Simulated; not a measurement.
# Sb (Antimony): lattice vibrations and screening

The task, for Sb (Antimony): relax the cell, relax to small forces and stress and compute the phonons at Γ and, if it has a gap, its response to an electric field.

Computed with an electronic-structure code (DFT r2SCAN+D3(BJ), scalar-relativistic, plane waves, PAW, unless a step's input says otherwise).

**The experiment to reproduce.**

From “Effect of pressure on the Raman modes of antimony”, 2006, arxiv:cond-mat/0608676, for a bulk crystal of Sb: Raman line 149.8 ± 1 cm⁻¹ at 300 K; lattice constant a 4.3007 Å at 4 K.

How close the calculation comes is told below.

**1. The starting structure**

It takes space group R-3m (No. 166, trigonal). The conventional cell has a = 4.308 Å, b = 4.308 Å, c = 11.274 Å, α = 90.00°, β = 90.00°, γ = 120.00°. Around Sb (site symmetry 3m) lie 3 Sb at 2.91 Å.

Coordinates:

```xyz
2
Lattice="2.1542 1.2437 3.7580 -2.1542 1.2437 3.7580 0.0000 -2.4875 3.7580" Properties=species:S:1:pos:R:3 pbc="T T T"
Sb    0.0000    0.0000    2.6324
Sb    0.0000    0.0000    8.6416
```

Source of the structure: the Crystallography Open Database.

**2. A first look at the start**

File input.yaml:

```yaml
crystal:
  lattice:
    - [2.1542, 1.2437279499, 3.758]
    - [-2.1542, 1.2437279499, 3.758]
    - [0.0, -2.4874558998, 3.758]
  atoms:
    - { symbol: Sb, position: [0.23349, 0.23349, 0.23349] }
    - { symbol: Sb, position: [0.76651, 0.76651, 0.76651] }
basis:
  ecutwfc: 500
kpoints:
  mp_grid: { grid: [6, 6, 6] }
hamiltonian:
  xc: r2scan
  dispersion: d3bj
scf:
  occupations: { method: gaussian, width: 0.1 }
output:
  forces: true
  stress: true
  eigenvalues: true
```

Launch:

```sh
$ dft run input.yaml --threads 2 --pin off --max-ram 5120MiB --backend cpu --events-out ev --progress --plain --runs-dir out
```

Log, shortened:

```text
Warning: the engine holds no damping parameters fitted to this dispersion correction and functional, so the run takes those fitted to r2scan beside the three-body term, which d3bj leaves out (hamiltonian.dispersion, under Limitations)
Warning: RAYON_NUM_THREADS=2 ignored (pool sized by the plan → 2); use --threads N
[...]
Pseudopotentials: kind: paw
Pseudopotential: Sb, paw, valence charge 15, recommended cutoff 500 eV (meta_gga), Sb.paw
Functional definition: r2SCAN
[...]
Crystal: 2 atoms, lattice volume = 60.411 Å³
Basis set: ecut = 500 eV, 1525 PW (Γ), exchange–correlation on 144×144×144 points (64 copies of the dense FFT grid, shifted against one another)
Bands: 19, of which v1, the nominal top of the filled ones, is band 15 counted from 1 (14 counted from 0)
Symmetry: 12 space group operations
[...]
SCF converged after 7 iterations
Free energy (F): -12998.693410 eV
[...]
E sigma→0 (E₀):  -12998.692450 eV
Entropy (-TS):   -0.001921 eV (-0.960 meV/atom)
Fermi energy:    10.149953 eV
[...]
--- Forces (eV/Å), atoms counted from 1 ---
  atom   1  Sb     0.00000000    -0.00000000    -0.09429565
  atom   2  Sb     0.00000000     0.00000000     0.09429565
[...]
--- Stress (GPa, compression-positive) ---
        0.571050       0.000000       0.000000
        0.000000       0.571050       0.000000
        0.000000       0.000000       0.440677
  P = ⅓ Tr σ = 0.5276 GPa (5.276 kbar)
--- Band table (eV; the first three rows and the last of 32) ---
  k-point 0: bands = ["-20.2962", "-20.2962", "-20.1995", "-20.1995", "-20.1697", "-20.0743", "-20.0743", "-20.0656", "-19.9884", "-19.9884", "-3.2912", "5.2438", "7.7603", "8.0371", "8.0371", "12.2265", "12.8498", "12.8498", "15.5097"]
[...]
```

Wall time 6.5 s (2 threads of Intel Xeon at 2.50GHz (Skylake/Cascade Lake), shared host); peak memory 0.56 GiB.

Read-out: pressure 0.5 GPa, largest force 0.09 eV/Å, gap on this mesh none (metal). By this gap the next run takes a mesh of 12×12×12.

**3. Full relaxation**

Changes to input.yaml since step 2:

```diff
@@ -11,3 +11,3 @@
 kpoints:
-  mp_grid: { grid: [6, 6, 6] }
+  mp_grid: { grid: [12, 12, 12] }
 hamiltonian:
@@ -21 +21,6 @@
   eigenvalues: true
+relax:
+  adjacent_minimum: "off"
+  f_tol: 0.005
+  max_steps: 80
+  cell: { stress_tol: 0.05 }
```

Launch:

```sh
$ dft run input.yaml --threads 2 --pin off --max-ram 5120MiB --backend cpu --events-out ev --progress --plain --runs-dir out
```

Log:

```text
Warning: the engine holds no damping parameters fitted to this dispersion correction and functional, so the run takes those fitted to r2scan beside the three-body term, which d3bj leaves out (hamiltonian.dispersion, under Limitations)
Warning: RAYON_NUM_THREADS=2 ignored (pool sized by the plan → 2); use --threads N
Engine: dft, x86_64-unknown-linux-gnu
[... 3 set-up lines as earlier in the session ...]
  parameter k0 = 0.174
  parameter k1 = 0.065
  parameter a1 = 4.9479
  exchange = r2scan_x(k0 = k0, k1 = k1, a1 = a1)
  correlation = r2scan_c
Crystal: 2 atoms, lattice volume = 60.411 Å³
Basis set: ecut = 500 eV, 1525 PW (Γ), exchange–correlation on 144×144×144 points (64 copies of the dense FFT grid, shifted against one another)
Bands: 19, of which v1, the nominal top of the filled ones, is band 15 counted from 1 (14 counted from 0)
[... 1 set-up line as earlier in the session ...]
Space group: R-3m (ITA 166), of the structure as read, at distance tolerance 3.9e-5 Å
k-points: 189 of 1728
Non-local potential: Sb, projectors of the file, l = 0: 2, l = 1: 2, l = 2: 2, l = 3: 2
PAW form: soft (Blöchl's): semilocal exchange-correlation on the pseudo side does not see the compensation charge
PAW frozen core: Sb, regenerated for the run's functional (the file was generated under x = pbe(κ = 0.804, μ = 0.2195149727645171), c = pbe(β = 0.06672455060314922))
PAW one-centre angular grid: Sb, 590 points (default); XC on 160 Gauss nodes
Initial density: superposition of atomic densities (neutral atoms: chi_scale 0, normalization atom), corrected by the library's trained network
Initial wavefunctions: pseudopotential atomic-orbital guess
Functional: x = r2scan, c = r2scan; τ floored in thin density (d = 2e-4 eV/Å³)
SCF iter   1: F=—  HF=-12998.667713 eV  |F-HF|=—  |Δ(HF+E_count)|=         —  Δρ=5.19e-3  dr2=9.35e-3  dr2_τ=1.58e-3  ethr=1.77e-3  ⟨swp⟩=6.1  Hψ=18541  notcnv=0
preconditioner: auto → Kerker (q_TF=auto, 2.428 Å⁻¹)  [metal: Δε(μ)=0.079 eV  Ē_g=9.168 eV  σ=0.100 eV  W_gap=0.39  n_scr=14 (ndim 8)  ℏωp=15.1 eV  f_vac=0.002  D(μ)=0.13/eV (n_scr^D=0)]
SCF iter   2: F=—  HF=-12998.680597 eV  |F-HF|=—  |Δ(HF+E_count)|=   1.29e-2  Δρ=3.03e-3  dr2=3.62e-3  dr2_τ=4.70e-5  ethr=3.12e-5  ⟨swp⟩=2.0  Hψ=6696  notcnv=0
SCF iter   3: F=—  HF=-12998.681400 eV  |F-HF|=—  |Δ(HF+E_count)|=   8.03e-4  Δρ=5.60e-4  dr2=1.93e-4  dr2_τ=6.36e-6  ethr=1.21e-5  ⟨swp⟩=3.0  Hψ=6442  notcnv=0
SCF iter   4: F=—  HF=-12998.681406 eV  |F-HF|=—  |Δ(HF+E_count)|=   6.72e-6  Δρ=1.82e-4  dr2=2.45e-5  dr2_τ=3.70e-7  ethr=6.44e-7  ⟨swp⟩=3.0  Hψ=6453  notcnv=0
SCF iter   5: F=—  HF=-12998.681411 eV  |F-HF|=—  |Δ(HF+E_count)|=   4.73e-6  Δρ=5.76e-5  dr2=3.08e-6  dr2_τ=5.36e-8  ethr=8.16e-8  ⟨swp⟩=2.0  Hψ=4250  notcnv=0
SCF iter   6: F=—  HF=-12998.681412 eV  |F-HF|=—  |Δ(HF+E_count)|=   8.38e-7  Δρ=1.64e-5  dr2=1.52e-7  dr2_τ=5.91e-9  ethr=1.03e-8  ⟨swp⟩=2.9  Hψ=6211  notcnv=0
SCF iter   7: F=-12998.681412 eV  HF=-12998.681412 eV  |F-HF|=2.77e-9  |Δ(HF+E_count)|=   9.35e-8  Δρ=5.22e-6  dr2=1.61e-8  dr2_τ=5.75e-10  ethr=3.33e-10  ⟨swp⟩=6.1  Hψ=15861  notcnv=0
SCF 1 converged in 7 iterations: F = -12998.681412 eV  dr2 = 1.61e-8
relax step   1: F+E_penalty+E_count = -12998.68141209 eV  Δ(F+E_penalty+E_count) = +0.000e0 eV  max|allowed force component| = 2.295e-2 eV/Å  Δτ_max = 0.0000 Å  P = +0.502 GPa  Ω = 60.411 Å³  (7 SCF iters, dr2 threshold 1.00e-7 eV, accepted)
Crystal: 2 atoms, lattice volume = 61.321 Å³
Basis set: ecut = 500 eV, 1555 PW (Γ), exchange–correlation on 144×144×144 points (64 copies of the dense FFT grid, shifted against one another)
Initial density: handed on by an earlier stage of this run
Initial wavefunctions: those handed on with the density
iter 1 solved again at ethr=2.62e-7 eV; its pass at ethr=3.10e-3 eV (dr2=7.86e-5 eV) is discarded
SCF iter   1: F=—  HF=-12998.677824 eV  |F-HF|=—  |Δ(HF+E_count)|=         —  Δρ=2.98e-4  dr2=8.08e-5  dr2_τ=1.38e-3  ethr=2.62e-7  ⟨swp⟩=2.8  Hψ=24994  notcnv=0
preconditioner: auto → none  [insulator: Δε(μ)=0.116 eV  Ē_g=9.066 eV  σ=0.100 eV  W_gap=0.58  n_scr=14 (ndim 8)  ℏωp=15.0 eV  f_vac=0.006  D(μ)=0.13/eV (n_scr^D=0)  ε∞_Penn≈3.7]
SCF iter   2: F=—  HF=-12998.681631 eV  |F-HF|=—  |Δ(HF+E_count)|=   3.81e-3  Δρ=2.34e-4  dr2=3.21e-5  dr2_τ=3.28e-7  ethr=2.62e-7  ⟨swp⟩=3.0  Hψ=6998  notcnv=0
SCF iter   3: F=—  HF=-12998.681645 eV  |F-HF|=—  |Δ(HF+E_count)|=   1.43e-5  Δρ=8.32e-5  dr2=3.40e-6  dr2_τ=8.59e-8  ethr=1.07e-7  ⟨swp⟩=2.5  Hψ=4494  notcnv=0
SCF iter   4: F=—  HF=-12998.681647 eV  |F-HF|=—  |Δ(HF+E_count)|=   1.93e-6  Δρ=2.13e-5  dr2=3.91e-7  dr2_τ=1.91e-8  ethr=1.13e-8  ⟨swp⟩=3.0  Hψ=6472  notcnv=0
SCF iter   5: F=-12998.681647 eV  HF=-12998.681647 eV  |F-HF|=5.24e-9  |Δ(HF+E_count)|=   1.25e-7  Δρ=4.69e-6  dr2=1.41e-8  dr2_τ=6.16e-10  ethr=6.67e-10  ⟨swp⟩=6.5  Hψ=17320  notcnv=0
SCF 2 converged in 5 iterations: F = -12998.681647 eV  dr2 = 1.41e-8
relax step   2: F+E_penalty+E_count = -12998.68164696 eV  Δ(F+E_penalty+E_count) = -2.349e-4 eV  max|allowed force component| = 4.826e-2 eV/Å  Δτ_max = 0.0001 Å  P = -0.388 GPa  Ω = 61.321 Å³  energy of the carried Pulay correction = -4.650e-5 eV  (5 SCF iters, dr2 threshold 2.00e-7 eV, accepted)
Crystal: 2 atoms, lattice volume = 60.957 Å³
Basis set: ecut = 500 eV, 1543 PW (Γ), exchange–correlation on 144×144×144 points (64 copies of the dense FFT grid, shifted against one another)
iter 1 solved again at ethr=2.86e-7 eV; its pass at ethr=3.10e-3 eV (dr2=8.59e-5 eV) is discarded
SCF iter   1: F=—  HF=-12998.681578 eV  |F-HF|=—  |Δ(HF+E_count)|=         —  Δρ=1.50e-4  dr2=1.88e-5  dr2_τ=2.89e-4  ethr=2.86e-7  ⟨swp⟩=3.0  Hψ=21877  notcnv=0
preconditioner: auto → none  [insulator: Δε(μ)=0.113 eV  Ē_g=9.114 eV  σ=0.100 eV  W_gap=0.56  n_scr=14 (ndim 8)  ℏωp=15.0 eV  f_vac=0.004  D(μ)=0.12/eV (n_scr^D=0)  ε∞_Penn≈3.7]
SCF iter   2: F=—  HF=-12998.682224 eV  |F-HF|=—  |Δ(HF+E_count)|=   6.46e-4  Δρ=1.22e-4  dr2=8.36e-6  dr2_τ=1.08e-7  ethr=6.27e-8  ⟨swp⟩=3.0  Hψ=6993  notcnv=0
SCF iter   3: F=—  HF=-12998.682227 eV  |F-HF|=—  |Δ(HF+E_count)|=   3.00e-6  Δρ=4.18e-5  dr2=8.60e-7  dr2_τ=3.30e-8  ethr=2.79e-8  ⟨swp⟩=3.0  Hψ=6441  notcnv=0
SCF iter   4: F=-12998.682227 eV  HF=-12998.682228 eV  |F-HF|=1.38e-7  |Δ(HF+E_count)|=   2.37e-7  Δρ=1.40e-5  dr2=1.61e-7  dr2_τ=1.03e-8  ethr=6.67e-10  ⟨swp⟩=7.1  Hψ=19184  notcnv=0
SCF 3 converged in 4 iterations: F = -12998.682227 eV  dr2 = 1.61e-7
relax step   3: F+E_penalty+E_count = -12998.68222747 eV  Δ(F+E_penalty+E_count) = -5.805e-4 eV  max|allowed force component| = 5.264e-3 eV/Å  Δτ_max = 0.0014 Å  P = +0.002 GPa  Ω = 60.957 Å³  energy of the carried Pulay correction = -2.795e-5 eV  (4 SCF iters, dr2 threshold 2.00e-7 eV, accepted)
Crystal: 2 atoms, lattice volume = 60.967 Å³
iter 1 solved again at ethr=1.50e-9 eV; its pass at ethr=3.10e-3 eV (dr2=4.49e-7 eV) is discarded
SCF iter   1: F=—  HF=-12998.682231 eV  |F-HF|=—  |Δ(HF+E_count)|=         —  Δρ=3.31e-5  dr2=5.97e-7  dr2_τ=7.59e-6  ethr=1.50e-9  ⟨swp⟩=3.0  Hψ=22405  notcnv=0
preconditioner: auto → none  [insulator: Δε(μ)=0.111 eV  Ē_g=9.110 eV  σ=0.100 eV  W_gap=0.55  n_scr=14 (ndim 8)  ℏωp=15.0 eV  f_vac=0.004  D(μ)=0.13/eV (n_scr^D=0)  ε∞_Penn≈3.7]
SCF iter   2: F=—  HF=-12998.682242 eV  |F-HF|=—  |Δ(HF+E_count)|=   1.07e-5  Δρ=2.06e-5  dr2=1.53e-7  dr2_τ=3.54e-9  ethr=1.50e-9  ⟨swp⟩=3.0  Hψ=6784  notcnv=0
SCF iter   3: F=—  HF=-12998.682242 eV  |F-HF|=—  |Δ(HF+E_count)|=   9.01e-8  Δρ=7.29e-6  dr2=1.64e-8  dr2_τ=4.56e-10  ethr=5.11e-10  ⟨swp⟩=2.0  Hψ=4282  notcnv=0
SCF iter   4: F=-12998.682242 eV  HF=-12998.682242 eV  |F-HF|=1.02e-10  |Δ(HF+E_count)|=   1.56e-8  Δρ=9.60e-7  dr2=5.36e-10  dr2_τ=2.64e-11  ethr=5.77e-12  ⟨swp⟩=4.4  Hψ=16168  notcnv=0
SCF 4 converged in 4 iterations: F = -12998.682242 eV  dr2 = 5.36e-10
relax step   4: F+E_penalty+E_count = -12998.68224225 eV  Δ(F+E_penalty+E_count) = -1.479e-5 eV  max|allowed force component| = 5.130e-3 eV/Å  Δτ_max = 0.0003 Å  P = +0.011 GPa  Ω = 60.967 Å³  energy of the carried Pulay correction = -2.849e-5 eV  (4 SCF iters, dr2 threshold 1.73e-9 eV, accepted)
Crystal: 2 atoms, lattice volume = 61.014 Å³
iter 1 solved again at ethr=3.63e-9 eV; its pass at ethr=3.10e-3 eV (dr2=1.09e-6 eV) is discarded
SCF iter   1: F=—  HF=-12998.682202 eV  |F-HF|=—  |Δ(HF+E_count)|=         —  Δρ=5.61e-5  dr2=1.00e-6  dr2_τ=4.42e-5  ethr=3.63e-9  ⟨swp⟩=3.0  Hψ=22163  notcnv=0
preconditioner: auto → none  [insulator: Δε(μ)=0.118 eV  Ē_g=9.107 eV  σ=0.100 eV  W_gap=0.58  n_scr=14 (ndim 8)  ℏωp=15.0 eV  f_vac=0.005  D(μ)=0.13/eV (n_scr^D=0)  ε∞_Penn≈3.7]
SCF iter   2: F=—  HF=-12998.682251 eV  |F-HF|=—  |Δ(HF+E_count)|=   4.87e-5  Δρ=4.52e-5  dr2=6.95e-7  dr2_τ=1.61e-8  ethr=3.33e-9  ⟨swp⟩=3.0  Hψ=7313  notcnv=0
SCF iter   3: F=—  HF=-12998.682251 eV  |F-HF|=—  |Δ(HF+E_count)|=   2.46e-7  Δρ=1.55e-5  dr2=1.13e-7  dr2_τ=5.40e-9  ethr=2.32e-9  ⟨swp⟩=2.1  Hψ=6126  notcnv=0
SCF iter   4: F=—  HF=-12998.682251 eV  |F-HF|=—  |Δ(HF+E_count)|=   5.84e-9  Δρ=7.05e-6  dr2=2.84e-8  dr2_τ=1.11e-9  ethr=3.78e-10  ⟨swp⟩=2.5  Hψ=5499  notcnv=0
SCF iter   5: F=—  HF=-12998.682251 eV  |F-HF|=—  |Δ(HF+E_count)|=   2.67e-9  Δρ=1.89e-6  dr2=2.03e-9  dr2_τ=8.49e-11  ethr=9.47e-11  ⟨swp⟩=3.0  Hψ=6457  notcnv=0
SCF iter   6: F=-12998.682251 eV  HF=-12998.682251 eV  |F-HF|=0.00e0  |Δ(HF+E_count)|=  2.95e-10  Δρ=3.50e-7  dr2=5.43e-11  dr2_τ=2.15e-12  ethr=5.48e-12  ⟨swp⟩=5.2  Hψ=12053  notcnv=0
SCF 5 converged in 6 iterations: F = -12998.682251 eV  dr2 = 5.43e-11
relax step   5: F+E_penalty+E_count = -12998.68225123 eV  Δ(F+E_penalty+E_count) = -8.980e-6 eV  max|allowed force component| = 2.246e-5 eV/Å  Δτ_max = 0.0011 Å  P = +0.008 GPa  Ω = 61.014 Å³  energy of the carried Pulay correction = -3.085e-5 eV  (6 SCF iters, dr2 threshold 1.65e-9 eV, accepted)
Initial wavefunctions: pseudopotential atomic-orbital guess (no wavefunctions were taken with the density)
iter 1 solved again at ethr=1.75e-7 eV; its pass at ethr=3.10e-3 eV (dr2=5.24e-5 eV) is discarded
SCF iter   1: F=—  HF=-12998.682283 eV  |F-HF|=—  |Δ(HF+E_count)|=         —  Δρ=3.46e-6  dr2=9.83e-10  dr2_τ=1.37e-8  ethr=1.75e-7  ⟨swp⟩=3.0  Hψ=27422  notcnv=0
eigensolver tolerance schedule: the retry pair's looser diagonalisation over-reported the residual by 53345.17 of it (diagonalisation noise at an unbounded share of the residual, at the tolerance the schedule requests for it); recorded, not acted on — ethr = c·dr2/N_el stays at c = 1.0e-1
preconditioner: auto → none  [insulator: Δε(μ)=0.118 eV  Ē_g=9.108 eV  σ=0.100 eV  W_gap=0.58  n_scr=14 (ndim 8)  ℏωp=15.0 eV  f_vac=0.005  D(μ)=0.13/eV (n_scr^D=0)  ε∞_Penn≈3.7]
SCF iter   2: F=—  HF=-12998.682283 eV  |F-HF|=—  |Δ(HF+E_count)|=   1.02e-7  Δρ=1.60e-6  dr2=1.94e-10  dr2_τ=1.11e-10  ethr=3.28e-12  ⟨swp⟩=3.7  Hψ=9549  notcnv=0
SCF iter   3: F=—  HF=-12998.682283 eV  |F-HF|=—  |Δ(HF+E_count)|=   3.46e-9  Δρ=5.76e-7  dr2=2.93e-11  dr2_τ=1.59e-11  ethr=1.00e-12  ⟨swp⟩=2.0  Hψ=6432  notcnv=0
SCF iter   4: F=-12998.682283 eV  HF=-12998.682283 eV  |F-HF|=9.09e-12  |Δ(HF+E_count)|=  5.29e-10  Δρ=8.90e-8  dr2=2.48e-12  dr2_τ=5.89e-13  ethr=1.00e-12  ⟨swp⟩=7.2  Hψ=18306  notcnv=0
SCF 6 converged in 4 iterations: F = -12998.682283 eV  dr2 = 2.48e-12
relax step   6: F+E_penalty+E_count = -12998.68228336 eV  Δ(F+E_penalty+E_count) = -3.213e-5 eV  max|allowed force component| = 2.741e-5 eV/Å  Δτ_max = 0.0000 Å  P = +0.008 GPa  Ω = 61.014 Å³  stress off target by 8.50e-3 GPa  SCF on the basis re-selected at this cell (its energy is not comparable with the rows above)  (4 SCF iters)
basis re-selected at this cell: Δ(F+E_penalty+E_count) = -3.213e-5 eV, ΔP = +0.001 GPa vs the last step (what re-selecting the basis moved, of the pressure what is left beyond the Pulay correction that the steps carried, after the strain that the cell walked since its last selection, with what the two solves' SCF thresholds leave and, on support functions, any second-order correction that the steps lacked; it is no measure of the basis error at this ecutwfc). This SCF's stress stands 8.50e-3 GPa from its target on what of the cell is left free (relax.cell.stress_tol is 5.00e-2 GPa) and its largest allowed force component is 2.74e-5 eV/Å (relax.f_tol is 5.00e-3 eV/Å): within both
SCF converged after 4 iterations
Free energy (F): -12998.682283 eV
Harris-Foulkes:  -12998.682283 eV  (|F-HF|=9.09e-12)
Internal energy: -12998.681657 eV  (E = F + TS)
E sigma→0 (E₀):  -12998.681970 eV
Entropy (-TS):   -0.000627 eV (-0.313 meV/atom)
Fermi energy:    9.955460 eV
--- Per-component energies (eV) ---
  E_band       = -363.964179
  E_kinetic    = 412.248100
  E_local      = -3211.822901  (includes V_loc(G=0)·N_el)
  E_nonlocal   = 725.942942
  E_hartree    = 1457.134003
  E_xc         = -254.415606
  E_vxc        = -205.156226  (∫ρ·V_xc dr)
  E_paw        = -9203.727405  (= ΣΔE_a)
  E_vpaw       = -1013.281564  (= ΣTr[D̂ρ^β])
  E_aug_tail   = -0.000001  (compensation charges beyond the density's cutoff)
  E_vtau       = 13.837399  (kinetic-family band-sum trace: ∫τ·v_τ [+ j·A + Jᵃ·Aᵃ] dr)
  E_ewald      = -2924.615776
  E_disp       = -0.437086  (pairwise vdW)
  E_core_change = 1.012074  (= ΣΔE_core)
  E_smearing   = -0.000627  (= −TS)
  E_closure    = -0.000000  (closes the sum)
  Σ components = -12998.682283   (vs F -12998.682283, Δ=0.00e0)
--- Forces (eV/Å), atoms counted from 1 ---
  atom   1  Sb     0.00000000    -0.00000000    -0.00002741
  atom   2  Sb    -0.00000000     0.00000000     0.00002741
  max |Σ_I F_I| component: 9.25e-18 eV/Å
--- Stress (GPa, compression-positive) ---
        0.008500       0.000000      -0.000000
        0.000000       0.008500      -0.000000
       -0.000000      -0.000000       0.008206
  P = ⅓ Tr σ = 0.0084 GPa (0.084 kbar)
--- Band table (eV; the first three rows and the last of 189) ---
  k-point 0: bands = ["-20.4293", "-20.4293", "-20.3355", "-20.3355", "-20.3054", "-20.2135", "-20.2135", "-20.2047", "-20.1293", "-20.1293", "-3.3688", "5.0428", "7.6462", "7.8983", "7.8983", "12.0352", "12.6697", "12.6697", "15.3794"]
  k-point 1: bands = ["-20.4263", "-20.4251", "-20.3340", "-20.3330", "-20.3036", "-20.2154", "-20.2147", "-20.2067", "-20.1334", "-20.1324", "-3.2885", "4.6436", "7.6804", "7.8793", "8.0696", "12.0118", "12.4723", "12.4804", "15.0211"]
  k-point 2: bands = ["-20.4180", "-20.4127", "-20.3299", "-20.3257", "-20.2984", "-20.2211", "-20.2189", "-20.2121", "-20.1453", "-20.1415", "-3.0486", "3.7365", "7.6897", "7.8343", "8.4409", "11.7605", "11.9905", "12.0018", "14.8136"]
  k-point 188: bands = ["-20.3777", "-20.3777", "-20.3164", "-20.3164", "-20.2844", "-20.2269", "-20.2269", "-20.2236", "-20.1861", "-20.1861", "-1.7787", "0.5721", "8.4212", "8.4212", "9.5709", "9.9998", "9.9998", "11.1471", "17.4138"]
--- Relaxed structure (5 steps of the walk, 5 accepted, 1 SCFs on fresh bases) ---
  F+E_penalty+E_count = -12998.68228336 eV   max|allowed force component| = 2.741e-5 eV/Å   (the final SCF, on the basis selected at the relaxed cell)
  cell:  # Å, volume = 61.0136 Å³
    - [2.160832102954279, 1.2475569963142379, 3.772192252093254]
    - [-2.160832102954279, 1.2475569963142379, 3.772192252093254]
    - [8.183381849403281e-35, -2.4951139926284758, 3.772192252093254]
  atoms:
    - { symbol: Sb, position: [0.2332333017987872, 0.2332333017987872, 0.2332333017987872] }
    - { symbol: Sb, position: [0.7667666982012129, 0.7667666982012129, 0.7667666982012129] }
```

It took 2.4 min on 2 threads of Intel Xeon at 2.50GHz (Skylake/Cascade Lake), shared host; peak memory 0.77 GiB.

Step by step:

| step | E - E(step 1) (eV/cell) | largest force component (eV/Å) | pressure (GPa) | volume (Å³) |
| --- | --- | --- | --- | --- |
| 1 | 0.0000 | 0.0230 | 0.50 | 60.41 |
| 2 | -0.0002 | 0.0483 | -0.39 | 61.32 |
| 3 | -0.0008 | 0.0053 | 0.00 | 60.96 |
| 4 | -0.0008 | 0.0051 | 0.01 | 60.97 |
| 5 | -0.0008 | 0.0000 | 0.01 | 61.01 |
| 6 | -0.0009 | 0.0000 | 0.01 | 61.01 |

Step 1 is the start. Step 6 repeats the geometry before it on a plane-wave basis chosen anew for that cell, so its energy need not be comparable with the rows above.

Lengths and angles in the start's conventional setting:

|  | before | after | change |
| --- | --- | --- | --- |
| a (Å) | 4.308 | 4.322 | +0.3 % |
| b (Å) | 4.308 | 4.322 | +0.3 % |
| c (Å) | 11.274 | 11.317 | +0.4 % |
| volume (Å³/atom) | 30.21 | 30.51 | +1.0 % |
| shortest distance (Å) | 2.908 | 2.915 | +0.2 % |
| space group (0.01 Å) | R-3m | R-3m | same |

The run keeps the 12 symmetry operations of the start, so it could not have lowered the symmetry.

[end of part 1 of 3]
